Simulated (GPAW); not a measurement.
# CeC (Fm-3m) in GPAW: single point with PBE

Aim: the single point of CeC with PBE.

Everything below comes from runs of GPAW 26.7.0. Logs are shortened: lines on timing, memory, paths and dates and some standing lists are left out, and cuts for length are marked. The log counts tension as positive stress, the text compression.

## Step 1: Starting point

It takes space group Fm-3m (No. 225, cubic). Conventional cell: a = 5.192 Å, b = 5.192 Å, c = 5.192 Å, α = 90.00°, β = 90.00°, γ = 90.00°. Ce (site symmetry m-3m) has 6 C at 2.60 Å as nearest neighbours. Around C (site symmetry m-3m) lie 6 Ce at 2.60 Å.

The cell comes from a database or a generator and needn't be the stable form of this composition.

## Step 2: Single point, PBE, collinear spin, ferromagnetic start

Input file POSCAR:

```
CeC
1.0
    0.0000000000      2.5960690000      2.5960690000
    2.5960690000      0.0000000000      2.5960690000
    2.5960690000      2.5960690000      0.0000000000
Ce C
1 1
Direct
    0.0000000000      0.0000000000      0.0000000000
    0.5000000000      0.5000000000      0.5000000000
```

Potentials or basis: GPAW PAW data sets (gpaw-data 1.2.1), pw.

Started as:

```sh
$ OMP_NUM_THREADS=1 gpaw run POSCAR -p 'mode=PW(800),xc=PBE,kpts={size:(9,9,9),gamma:True},occupations={name:fermi-dirac,width:0.05},nbands=20,convergence={density:1e-05,energy:1e-05},maxiter=150,txt=gpaw.txt' --properties efsMm -w gs.gpw --modify 'atoms.set_initial_magnetic_moments([1.0, 0.0])'
```

Output:

```text
__  _  _
 | _ |_)|_||  |
 |__||  | ||/\| - 26.7.0

Input parameters:
  mode=PW(ecut=800.0),
  convergence={'density': 1e-05, 'energy': 1e-05},
  kpts=MonkhorstPack(size=[9, 9, 9], gamma=True),
  maxiter=150,
  nbands=20,
  occupations=Occupations(name='fermi-dirac', width=0.05),
  xc=XC(name='PBE')

Diagonalizing LCAO Hamiltonian
Converting LCAO to pw mode

               C

       Ce

Atoms  # Å, Bohr magnetons
|   | symbol |        x |        y |        z |    initial magnetic moments |
|---|--------|----------|----------|----------|-----------------------------|
| 0 |     Ce | 0.000000 | 0.000000 | 0.000000 | ( 0.0000,  0.0000,  1.0000) |
| 1 |      C | 2.596069 | 2.596069 | 2.596069 | ( 0.0000,  0.0000,  0.0000) |

Unit cell  # Å
| periodic |        x |        y |        z |  lengths |    angles |
|----------|----------|----------|----------|----------|-----------|
|      yes | 0.000000 | 2.596069 | 2.596069 | 3.671396 | 60.000000 |
|      yes | 2.596069 | 0.000000 | 2.596069 | 3.671396 | 60.000000 |
|      yes | 2.596069 | 2.596069 | 0.000000 | 3.671396 | 60.000000 |

Number of symmetries: 48
Symmetry operations  # r_c * U_cc + t_c -> r_c
|    | kind |            matrix            |
|----|------|------------------------------|
|  0 |  σ   |  1, 0, 0,  1, 0,-1,  1,-1, 0 |
|  1 |  C2  |  1, 0, 0,  1,-1, 0,  1, 0,-1 |
|  2 |  E   |  1, 0, 0,  0, 1, 0,  0, 0, 1 |
|  3 |  σ   |  1, 0, 0,  0, 0, 1,  0, 1, 0 |
|  4 |  C4  |  1, 0,-1,  1, 0, 0,  1,-1, 0 |
|  5 |  S6  |  1, 0,-1,  1,-1, 0,  1, 0, 0 |
|  6 |  σ   |  1, 0,-1,  0, 1,-1,  0, 0,-1 |
|  7 |  C3  |  1, 0,-1,  0, 0,-1,  0, 1,-1 |
|  8 |  S6  |  1,-1, 0,  1, 0, 0,  1, 0,-1 |
|  9 |  C4  |  1,-1, 0,  1, 0,-1,  1, 0, 0 |
| 10 |  C3  |  1,-1, 0,  0,-1, 1,  0,-1, 0 |
| 11 |  σ   |  1,-1, 0,  0,-1, 0,  0,-1, 1 |
| 12 |  σ   |  0, 1, 0,  1, 0, 0,  0, 0, 1 |
| 13 |  C4  |  0, 1, 0,  0, 1,-1, -1, 1, 0 |
| 14 |  C3  |  0, 1, 0,  0, 0, 1,  1, 0, 0 |
| 15 |  S6  |  0, 1, 0, -1, 1, 0,  0, 1,-1 |
| 16 |  C2  |  0, 1,-1,  1, 0,-1,  0, 0,-1 |
| 17 |  σ   |  0, 1,-1,  0, 1, 0, -1, 1, 0 |
| 18 |  S4  |  0, 1,-1,  0, 0,-1,  1, 0,-1 |
| 19 |  C4  |  0, 1,-1, -1, 1, 0,  0, 1, 0 |
| 20 |  C3  |  0, 0, 1,  1, 0, 0,  0, 1, 0 |
| 21 |  σ   |  0, 0, 1,  0, 1, 0,  1, 0, 0 |
| 22 |  S6  |  0, 0, 1,  0,-1, 1, -1, 0, 1 |
| 23 |  C4  |  0, 0, 1, -1, 0, 1,  0,-1, 1 |
| 24 |  S4  |  0, 0,-1,  1, 0,-1,  0, 1,-1 |
| 25 |  C3  |  0, 0,-1,  0, 1,-1,  1, 0,-1 |
| 26 |  C2  |  0, 0,-1,  0,-1, 0, -1, 0, 0 |
| 27 |  S6  |  0, 0,-1, -1, 0, 0,  0,-1, 0 |
| 28 |  S4  |  0,-1, 1,  1,-1, 0,  0,-1, 0 |
| 29 |  C4  |  0,-1, 1,  0, 0, 1, -1, 0, 1 |
| 30 |  C2  |  0,-1, 1,  0,-1, 0,  1,-1, 0 |
| 31 |  σ   |  0,-1, 1, -1, 0, 1,  0, 0, 1 |
| 32 |  C3  |  0,-1, 0,  1,-1, 0,  0,-1, 1 |
| 33 |  S6  |  0,-1, 0,  0, 0,-1, -1, 0, 0 |
| 34 |  S4  |  0,-1, 0,  0,-1, 1,  1,-1, 0 |
| 35 |  C2  |  0,-1, 0, -1, 0, 0,  0, 0,-1 |
| 36 |  C2  | -1, 1, 0,  0, 1, 0,  0, 1,-1 |
| 37 |  S6  | -1, 1, 0,  0, 1,-1,  0, 1, 0 |
| 38 |  S4  | -1, 1, 0, -1, 0, 1, -1, 0, 0 |
| 39 |  C3  | -1, 1, 0, -1, 0, 0, -1, 0, 1 |
| 40 |  S6  | -1, 0, 1,  0, 0, 1,  0,-1, 1 |
| 41 |  C2  | -1, 0, 1,  0,-1, 1,  0, 0, 1 |
| 42 |  C3  | -1, 0, 1, -1, 1, 0, -1, 0, 0 |
| 43 |  S4  | -1, 0, 1, -1, 0, 0, -1, 1, 0 |
| 44 |  C2  | -1, 0, 0,  0, 0,-1,  0,-1, 0 |
| 45 |  i   | -1, 0, 0,  0,-1, 0,  0, 0,-1 |
| 46 |  σ   | -1, 0, 0, -1, 1, 0, -1, 0, 1 |
| 47 |  C2  | -1, 0, 0, -1, 0, 1, -1, 1, 0 |

BZ-sampling:
  Number of BZ points: 729
  Number of IBZ points: 35

  Monkhorst-Pack size: [9, 9, 9]
  Monkhorst-Pack shift: [0, 0, 0]

K-points  # in reciprocal-cell coordinates
|     |                                coordinates |     weight |
|-----|--------------------------------------------|------------|
|   0 | (  0.00000000,   0.00000000,   0.00000000) | 0.00137174 |
|   1 | (  0.11111111,   0.11111111,   0.00000000) | 0.00823045 |
|   2 | (  0.11111111,   0.11111111,   0.11111111) | 0.01097394 |
|   3 | (  0.22222222,   0.11111111,   0.11111111) | 0.01646091 |
|   4 | (  0.22222222,   0.22222222,   0.00000000) | 0.00823045 |
|   5 | (  0.22222222,   0.22222222,   0.11111111) | 0.03292181 |
|   6 | (  0.22222222,   0.22222222,   0.22222222) | 0.01097394 |
|   7 | (  0.33333333,   0.22222222,   0.11111111) | 0.03292181 |
|   8 | (  0.33333333,   0.22222222,   0.22222222) | 0.03292181 |
|   9 | (  0.33333333,   0.33333333,  -0.33333333) | 0.01646091 |
| ... |                                            |            |
|  34 | (  0.44444444,   0.44444444,   0.44444444) | 0.01097394 |

Plane wave coefficients: 1823
Cutoff: 800.0 eV

Spin-components: 2 (collinear spins)
Bands:           20
Projectors:      13
Spin-degeneracy: 1
Datatype:        complex128

Parallelization:
  kpt:    1
  domain: 1
  band:   1

Density:
  Valence electrons: 16.0
  Components: 2
  Grid points: [24 24 24]
  Charge: 0.0  # |e|

Potential:
  Grid points: [24 24 24]

species:
  Ce:
    name:    Cerium
    Z:       58.0
    valence: 12
    core:    46
    charge:  0.0  # [|e|]
    compensation charges:
      type: gauss
      rc: 0.35  # [Å]
      lmax: 2
    cutoffs:
      filter: 1.17  # [Å]
      core: 2.14  # [Å]
    projectors
    | kind |    occ | energy [eV] | rcut [Å] |
    |------|--------|-------------|----------|
    |   5s |  2.000 |     -40.589 |    1.164 |
    |   6s |  2.000 |      -3.745 |    1.164 |
    |   5p |  6.000 |     -23.225 |    1.164 |
    |   6p |  0.000 |      -1.348 |    1.164 |
    |   5d |  1.000 |      -3.058 |    1.164 |
    |   4f |  1.000 |      -5.376 |    1.164 |
    |    d |        |      24.153 |    1.164 |
    |    f |        |      21.835 |    1.164 |

    Using partial waves for Ce as LCAO basis

  C:
    name:    Carbon
    Z:       6.0
    valence: 4
    core:    2
    charge:  0.0  # [|e|]
    compensation charges:
      type: gauss
      rc: 0.20  # [Å]
      lmax: 2
    cutoffs:
      filter: 1.14  # [Å]
      core: 1.14  # [Å]
    projectors
    | kind |    occ | energy [eV] | rcut [Å] |
    |------|--------|-------------|----------|
    |   2s |  2.000 |     -13.751 |    0.635 |
    |   2p |  2.000 |      -5.284 |    0.635 |
    |    s |        |      13.461 |    0.635 |
    |    p |        |      21.927 |    0.635 |
    |    d |        |       0.000 |    0.635 |

    Using partial waves for C as LCAO basis

Reference energy: -242131.950780  # eV

eigensolver:
  PPCG
  Converge bands: occupied
  niter=2

density mixing:
  MSR1-Mixer
  Pratt-step length: 0.05
  Maximum mixing coefficient: 0.75
  Old densities: 10
  SVD Regularization: 0.005
  Good broyden scale: 1.0
  Trust region scale: 1.0
  Backstep threshold: 4.0
  History deletion threshold: 6.0
  Fourier metric: weight=20.0, sigma=0.015

occupation numbers:
  Fermi-Dirac:
    width: 0.0500  # eV

poisson solver:
  ecut: 6400.0  # eV

xc functional:
  name: PBE with 2 nearest neighbor stencil

convergence criteria:
- Maximum integral of absolute [dens]ity change: 1e-05 electrons / valence electron
- Maximum [total energy] change in last 3 cyles: 1e-05 eV / valence electron
- Maximum integral of absolute [eigenst]ate change: 4e-08 eV^2 / valence electron
maximum number of iterations: 150

SCF iterations
|iter     | |      energy | eigst |  dens |  magmom |
|---------|-|-------------|-------|-------|---------|
|iter:   1| |  -16.189133 | -0.72 |       |  +0.9970|
|iter:   2| |  -15.718183 | -2.22 | -0.72 |  +0.9751|
|iter:   3| |  -15.391380 | -2.12 | -0.75 |  +0.8971|
|iter:   4| |  -15.063675 | -1.68 | -0.85 |  +0.7495|
|iter:   5| |  -15.036893 | -2.10 | -1.07 |  +0.5662|
|iter:   6| |  -15.061987 | -2.92 | -1.31 |  +0.2918|
|iter:   7| |  -15.069765 | -3.64 | -1.61 |  +0.0906|
|iter:   8| |  -15.068589 | -4.67 | -1.97 |  +0.0515|
|iter:   9| |  -15.068285 | -4.19 | -2.22 |  -0.0200|
|iter:  10| |  -15.068323 | -5.35 | -2.65 |  -0.0174|
|iter:  11| |  -15.068376c| -5.95 | -2.81 |  -0.0016|
|iter:  12| |  -15.068373c| -7.02 | -3.67 |  -0.0006|
|iter:  13| |  -15.068376c| -6.45 | -3.88 |  +0.0003|
|iter:  14| |  -15.068376c| -7.51c| -4.41 |  +0.0001|
|iter:  15| |  -15.068376c| -8.43c| -4.99 |  +0.0000|
|iter:  16| |  -15.068376c| -9.09c| -5.54c|  +0.0000|

Converged in 16 steps
Energy contributions relative to reference atoms: (reference = -242131.950780)

Energy contributions:
  Kinetic:         -17.466032
  Coulomb:          13.257455
  Zero:              1.047480
  External:          0.000000
  Xc:              -11.900477
  Entropy:          -0.013602
  Spinorbit:         0.000000
  ----------------------------
  Free energy:     -15.075177
  Extrapolated:    -15.068376

dipole moment: (-33.738685, -33.738685, -33.738685)  # |e|*Ang

Total magnetic moment: (0.000000, 0.000000, 0.000019)

Local magnetic moments
|        x |        y |         z |
|----------|----------|-----------|
| 0.000000 | 0.000000 |  0.000007 |  # Ce   0
| 0.000000 | 0.000000 | -0.000004 |  # C    1

Fermi level: 10.983
Eigenvalues  # (at kpt = [0.000, 0.000, 0.000])
| band index |      eig [eV] | occ [0-1] |      eig [eV] | occ [0-1] |
|------------|---------------|-----------|---------------|-----------|
|          0 |       -23.068 |     1.000 |       -23.068 |     1.000 |
|          1 |        -5.028 |     1.000 |        -5.028 |     1.000 |
|          2 |        -5.028 |     1.000 |        -5.028 |     1.000 |
|          3 |        -5.028 |     1.000 |        -5.028 |     1.000 |
|          4 |         1.849 |     1.000 |         1.849 |     1.000 |
|          5 |        10.363 |     1.000 |        10.363 |     1.000 |
|          6 |        10.363 |     1.000 |        10.363 |     1.000 |
|          7 |        10.363 |     1.000 |        10.363 |     1.000 |
|          8 |        11.275 |     0.003 |        11.275 |     0.003 |
|          9 |        11.891 |     0.000 |        11.891 |     0.000 |
|         10 |        11.891 |     0.000 |        11.891 |     0.000 |
|         11 |        11.891 |     0.000 |        11.891 |     0.000 |
|         12 |        13.235 |     0.000 |        13.235 |     0.000 |
|         13 |        13.235 |     0.000 |        13.235 |     0.000 |
|         14 |        13.235 |     0.000 |        13.235 |     0.000 |
|         15 |        13.882 |     0.000 |        13.882 |     0.000 |
|        ... |               |           |               |           |
|         19 |        15.286 |     0.000 |        15.286 |     0.000 |

No gap
No difference between direct/indirect transitions

Forces  # eV/Ang
|       x |        y |        z |
|---------|----------|----------|
| 0.00000 |  0.00000 | -0.00000 |  # Ce   0
| 0.00000 | -0.00000 | -0.00000 |  # C    1

Stress tensor  # eV/Ang^3
|         x |         y |         z |
|-----------|-----------|-----------|
| -0.000254 |  0.000000 |  0.000000 |
|  0.000000 | -0.000254 |  0.000000 |
|  0.000000 |  0.000000 | -0.000254 |

# Writing to gs.gpw (mode='')
```

It took 72 s on 1 thread of Arm Neoverse V2, shared host; peak memory 0.23 GiB.

Results:

```
Free energy            : -15.0752 eV
Pressure               : 0.0 GPa
Band gap on the k mesh : none (metal or under the smearing width)
Net moment             : 0.00 μB per cell
```

Caveat: one-centre terms of the f shell are cut off; the magnetic or orbital state may not be the lowest; spin-orbit coupling is left out, which moves the levels of the heavy elements; without U or exact exchange the f levels are misplaced, which can close gaps and shift moments and volumes.
